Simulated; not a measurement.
# CH4AlFO2: one molecule under many settings, part 2 of 2

Gaussian basis; the settings change from run to run. Earlier steps stand in the parts before.

## Step 7: r2SCAN50/aug-cc-pVTZ

This run has unrestricted orbitals, atoms shaken by 0.15 Å, D3(BJ) dispersion, the search for lower states set to full.

Input file in.yaml:

```yaml
crystal:
  periodic: [false, false, false]
  atoms:
    - {symbol: O, position_ang: [-0.395070, 0.960030, 2.326718]}
    - {symbol: Al, position_ang: [0.941766, 0.415486, 0.790389]}
    - {symbol: O, position_ang: [0.817282, -0.469536, -0.830487]}
    - {symbol: C, position_ang: [-0.374391, -0.477576, -1.234292]}
    - {symbol: F, position_ang: [-1.694919, -0.222990, -0.606986]}
    - {symbol: H, position_ang: [-1.094752, 0.659284, 1.998899]}
    - {symbol: H, position_ang: [2.627060, 0.655480, 1.338351]}
    - {symbol: H, position_ang: [-0.162891, -1.660658, -1.444651]}
    - {symbol: H, position_ang: [-0.450018, -0.008193, -2.180259]}
basis:
  gaussian: {orbitals: aug-cc-pVTZ}
magnetization: {spin_polarized: true, initial_magnetization: 0}
hamiltonian: {xc: {name: r2SCAN50}, dispersion: d3bj}
scf: {lower_state_search: full}
output: {forces: true}
```

Command:

```console
$ dft run in.yaml --threads 2 --pin off --events-out ev --progress --plain --max-ram 4352MiB
```

Standard output, shortened:

```text
Warning: the engine holds no damping parameters fitted to this dispersion correction and functional, so the run takes those fitted to r2scan50 beside the three-body term, which d3bj leaves out (hamiltonian.dispersion, under Limitations)
Functional definition: r2SCAN50
  name "r2SCAN50"
  cite "Bursch, Neugebauer, Ehlert & Grimme, J. Chem. Phys. 156, 134105 (2022) doi:10.1063/5.0086040"
  cite "Furness, Kaplan, Ning, Perdew & Sun, J. Phys. Chem. Lett. 11, 8208 (2020) doi:10.1021/acs.jpclett.0c02405"
  cite "Furness, Kaplan, Ning, Perdew & Sun, J. Phys. Chem. Lett. 11, 9248 (2020) doi:10.1021/acs.jpclett.0c03077"
  parent r2scan
[...]
1535 factors; their error is unknown
[...]
mean field -14504.13441557 eV, -533.0171085170 hartree, gradient 4.0e-5 eV, S^2 0.000000; 1 other end points of the search recorded, 0 dependent functions left out
[...]
reference -14504.13443072 eV, -533.0171090735 hartree; 24, 24 occupied and 302, 302 virtual orbitals, 1535 factors
Total energy: -14504.18281029 eV, -533.0188869901 hartree
Atom 0 at    -0.395070     0.960030     2.326718 Å, force    11.771715     2.260187    -0.062503 eV/Å
Atom 1 at     0.941766     0.415486     0.790389 Å, force     0.746338     0.516033     2.753727 eV/Å
Atom 2 at     0.817282    -0.469536    -0.830487 Å, force     4.712437     5.798856     8.058598 eV/Å
Atom 3 at    -0.374391    -0.477576    -1.234292 Å, force    -4.572399    -7.467905    -5.659314 eV/Å
Atom 4 at    -1.694919    -0.222990    -0.606986 Å, force     3.734683    -0.008528     0.324926 eV/Å
Atom 5 at    -1.094752     0.659284     1.998899 Å, force    -9.451871    -3.630674    -3.720078 eV/Å
Atom 6 at     2.627060     0.655480     1.338351 Å, force    -2.215347    -0.272349    -0.816889 eV/Å
Atom 7 at    -0.162891    -1.660658    -1.444651 Å, force    -3.958917     1.764722    -0.415019 eV/Å
Atom 8 at    -0.450018    -0.008193    -2.180259 Å, force    -0.766638     1.039658    -0.463449 eV/Å
Dipole moment:     0.261652    -0.094588    -0.492401 e Å
```

Run time: 35 s. Hardware: 2 threads of Arm Neoverse V2, shared host; peak memory 1.6 GiB.

Largest force 11.987 eV/Å, dipole 2.72 D, ⟨S²⟩ 0.000.

## Step 8: wB97/def2-TZVPD

Input file in.yaml:

```yaml
crystal:
  periodic: [false, false, false]
  atoms:
    - {symbol: O, position_ang: [-0.166375, 0.846134, 2.039267]}
    - {symbol: Al, position_ang: [1.038192, 0.363021, 0.961908]}
    - {symbol: O, position_ang: [0.700671, -0.265941, -0.582851]}
    - {symbol: C, position_ang: [-0.419864, -0.527556, -1.294294]}
    - {symbol: F, position_ang: [-1.561057, -0.196582, -0.565842]}
    - {symbol: H, position_ang: [-1.092039, 0.776282, 1.804864]}
    - {symbol: H, position_ang: [2.546933, 0.481197, 1.353641]}
    - {symbol: H, position_ang: [-0.501961, -1.595783, -1.523734]}
    - {symbol: H, position_ang: [-0.456098, 0.072927, -2.210058]}
basis:
  gaussian: {orbitals: def2-TZVPD}
hamiltonian: {xc: {name: wB97}}
output: {forces: true}
```

Launched as before.

Standard output, shortened:

```text
Functional definition: wB97
  name "wB97"
  cite "Chai & Head-Gordon, J. Chem. Phys. 128, 084106 (2008) doi:10.1063/1.2834918"
  cite "Becke, J. Chem. Phys. 107, 8554 (1997) doi:10.1063/1.475007"
[...]
  # The coefficients of nought are those of the uniform gas.
[...]
      + integral(e_c_pw_opposite_spin*poly(b97_u_opposite, 1, cos1, cos2, cos3, cos4))
1207 factors; their error is unknown
521 factors; integrals over basis functions are off by at most 3.3e-5 eV
[...]
mean field -14515.20132108 eV, -533.4238097930 hartree, gradient 8.1e-5 eV, S^2 0.000000; 0 other end points of the search recorded, 0 dependent functions left out
[...]
reference -14515.20130561 eV, -533.4238092245 hartree; 24, 24 occupied and 212, 212 virtual orbitals, 1207 factors
Total energy: -14515.20130561 eV, -533.4238092245 hartree
Atom 0 at    -0.166375     0.846134     2.039267 Å, force    -0.081241     0.019006     0.042886 eV/Å
Atom 1 at     1.038192     0.363021     0.961908 Å, force     0.324532     0.021950     0.066856 eV/Å
Atom 2 at     0.700671    -0.265941    -0.582851 Å, force     0.185569     0.034773     0.098424 eV/Å
Atom 3 at    -0.419864    -0.527556    -1.294294 Å, force     0.095640    -0.204615    -0.488472 eV/Å
Atom 4 at    -1.561057    -0.196582    -0.565842 Å, force    -0.326888     0.118722     0.266111 eV/Å
Atom 5 at    -1.092039     0.776282     1.804864 Å, force    -0.096412     0.016089     0.032286 eV/Å
Atom 6 at     2.546933     0.481197     1.353641 Å, force    -0.082354    -0.005253    -0.014982 eV/Å
Atom 7 at    -0.501961    -1.595783    -1.523734 Å, force    -0.010337    -0.021925     0.007053 eV/Å
Atom 8 at    -0.456098     0.072927    -2.210058 Å, force    -0.008509     0.021253    -0.010161 eV/Å
Dipole moment:    -0.029498    -0.131946    -0.320955 e Å
```

It took 11 s on 2 threads of Arm Neoverse V2, shared host; peak memory 0.5 GiB.

Largest force 0.538 eV/Å, dipole 1.67 D.

## Step 9: LC-wPBE/def2-SVPD

This run has atoms shaken by 0.15 Å.

Input file in.yaml:

```yaml
crystal:
  periodic: [false, false, false]
  atoms:
    - {symbol: O, position_ang: [-0.285624, 1.143601, 2.128519]}
    - {symbol: Al, position_ang: [0.986676, 0.103490, 1.020772]}
    - {symbol: O, position_ang: [0.721423, -0.281630, -0.558466]}
    - {symbol: C, position_ang: [-0.476164, -0.658424, -1.295611]}
    - {symbol: F, position_ang: [-1.164712, -0.053302, -0.511779]}
    - {symbol: H, position_ang: [-1.323022, 0.819628, 1.566309]}
    - {symbol: H, position_ang: [2.422336, 0.385738, 1.098772]}
    - {symbol: H, position_ang: [-0.659420, -1.806766, -1.386874]}
    - {symbol: H, position_ang: [-0.600202, -0.090588, -2.272161]}
basis:
  gaussian: {orbitals: def2-SVPD}
hamiltonian: {xc: {name: LC-wPBE}}
```

The command is unchanged.

Standard output, shortened:

```text
Functional definition: LC-wPBE
  name "LC-wPBE"
  cite "Vydrov & Scuseria, J. Chem. Phys. 125, 234109 (2006) doi:10.1063/1.2409292"
  cite "Heyd & Scuseria, J. Chem. Phys. 120, 7274 (2004) doi:10.1063/1.1668634"
  cite "Ernzerhof & Perdew, J. Chem. Phys. 109, 3313 (1998) doi:10.1063/1.476928"
  cite "Perdew, Burke & Ernzerhof, Phys. Rev. Lett. 77, 3865 (1996) doi:10.1103/PhysRevLett.77.3865"
  parent pbe
[...]
1209 factors; their error is unknown
596 factors; integrals over basis functions are off by at most 2.6e-5 eV
[...]
mean field -14494.33609355 eV, -532.6570268242 hartree, gradient 5.2e-5 eV, S^2 0.000000; 0 other end points of the search recorded, 0 dependent functions left out
reference -14494.33609356 eV, -532.6570268245 hartree; 24, 24 occupied and 121, 121 virtual orbitals, 1209 factors
Total energy: -14494.33609356 eV, -532.6570268245 hartree
```

Wall time 2.4 s (2 threads of Arm Neoverse V2, shared host).

## Step 10: BHLYP/cc-pVTZ-DK

Options: relativity set to none, the search for lower states set to light.

Input file in.yaml:

```yaml
crystal:
  periodic: [false, false, false]
  atoms:
    - {symbol: O, position_ang: [-0.166375, 0.846134, 2.039267]}
    - {symbol: Al, position_ang: [1.038192, 0.363021, 0.961908]}
    - {symbol: O, position_ang: [0.700671, -0.265941, -0.582851]}
    - {symbol: C, position_ang: [-0.419864, -0.527556, -1.294294]}
    - {symbol: F, position_ang: [-1.561057, -0.196582, -0.565842]}
    - {symbol: H, position_ang: [-1.092039, 0.776282, 1.804864]}
    - {symbol: H, position_ang: [2.546933, 0.481197, 1.353641]}
    - {symbol: H, position_ang: [-0.501961, -1.595783, -1.523734]}
    - {symbol: H, position_ang: [-0.456098, 0.072927, -2.210058]}
basis:
  gaussian: {orbitals: cc-pVTZ-DK}
hamiltonian: {xc: {name: BHLYP}, pseudopotentials: {relativity: none}}
scf: {lower_state_search: light}
output: {forces: true}
```

The command is unchanged.

Standard output, shortened:

```text
Functional definition: BHLYP
  name "BHLYP"
  cite "Becke, J. Chem. Phys. 98, 1372 (1993) doi:10.1063/1.464304"
  cite "Becke, Phys. Rev. A 38, 3098 (1988) doi:10.1103/PhysRevA.38.3098"
  cite "Lee, Yang & Parr, Phys. Rev. B 37, 785 (1988) doi:10.1103/PhysRevB.37.785"
[...]
1294 factors; their error is unknown
[...]
mean field -14509.80487781 eV, -533.2254941604 hartree, gradient 5.5e-5 eV, S^2 0.000000; 0 other end points of the search recorded, 0 dependent functions left out
[...]
reference -14509.80505433 eV, -533.2255006474 hartree; 24, 24 occupied and 186, 186 virtual orbitals, 1294 factors
WARN: the results are in doubt because the basis set is contracted for relativity, which is off
Total energy: -14509.80505433 eV, -533.2255006474 hartree
Atom 0 at    -0.166375     0.846134     2.039267 Å, force    -0.435699    -0.092164    -0.250136 eV/Å
Atom 1 at     1.038192     0.363021     0.961908 Å, force     0.124161     0.023105     0.054168 eV/Å
Atom 2 at     0.700671    -0.265941    -0.582851 Å, force    -0.288619     0.003555    -0.010188 eV/Å
Atom 3 at    -0.419864    -0.527556    -1.294294 Å, force    -0.107395    -0.066643    -0.166249 eV/Å
Atom 4 at    -1.561057    -0.196582    -0.565842 Å, force     0.371474    -0.078012    -0.165470 eV/Å
Atom 5 at    -1.092039     0.776282     1.804864 Å, force     0.488877     0.049054     0.153521 eV/Å
Atom 6 at     2.546933     0.481197     1.353641 Å, force    -0.172846    -0.014030    -0.042421 eV/Å
Atom 7 at    -0.501961    -1.595783    -1.523734 Å, force     0.018176     0.395292     0.086565 eV/Å
Atom 8 at    -0.456098     0.072927    -2.210058 Å, force     0.001870    -0.220159     0.340211 eV/Å
Dipole moment:    -0.040746    -0.131214    -0.319987 e Å
In doubt: the basis set is contracted for relativity, which is off
```

Wall time 4.3 s (2 threads of Arm Neoverse V2, shared host).

Largest force 0.515 eV/Å, dipole 1.67 D. The log holds a warning on this run.

## Step 11: The runs in one table

| level | charge | multiplicity | geometry | functions | energy (eV) | time |
| --- | --- | --- | --- | --- | --- | --- |
| wB97X/aug-cc-pVDZ | -1 | 2 | relaxed | 155 | -14510.950 | 1.9 min |
| PBEsol/aug-cc-pVDZ | 0 | 1 | relaxed | 155 | -14462.067 | 4.7 s |
| B97M-V/aug-pcseg-2 | 1 | 2 | shaken | 326 | -14517.889 | 2.5 min |
| B97/cc-pVTZ-DK | 1 | 2 | relaxed | 210 | -14519.446 | 45 s |
| MP2/def2-TZVP | 0 | 1 | scaled | 185 | -14503.514 | 2.3 s |
| r2SCAN50/aug-cc-pVTZ | 0 | 1 | shaken | 326 | -14504.183 | 35 s |
| wB97/def2-TZVPD | 0 | 1 | relaxed | 236 | -14515.201 | 11 s |
| LC-wPBE/def2-SVPD | 0 | 1 | shaken | 145 | -14494.336 | 2.4 s |
| BHLYP/cc-pVTZ-DK | 0 | 1 | relaxed | 210 | -14509.805 | 4.3 s |

## Step 12: Outcome

The summary covers parts 1 to 2.

| quantity | value |
| --- | --- |
| runs | 9 |
| quickest | MP2/def2-TZVP, 2.3 s |
| slowest | B97M-V/aug-pcseg-2, 2.5 min |
| spread of total energies, same state and geometry | 53.1 eV |
| dipole, same state and geometry | 1.48 to 1.67 D |

In words: B97M-V/aug-pcseg-2 took 65 times as long as MP2/def2-TZVP. The jobs differ in tasks and options as well as level. The totals spread over 53 eV; they can't be compared across methods or bases. At the PBE0-D4/def2-TZVP geometry and in the same state, runs without warnings or point charges leave forces up to 1.01 eV/Å (PBEsol/aug-cc-pVDZ), against 12.0 eV/Å where the atoms were moved.
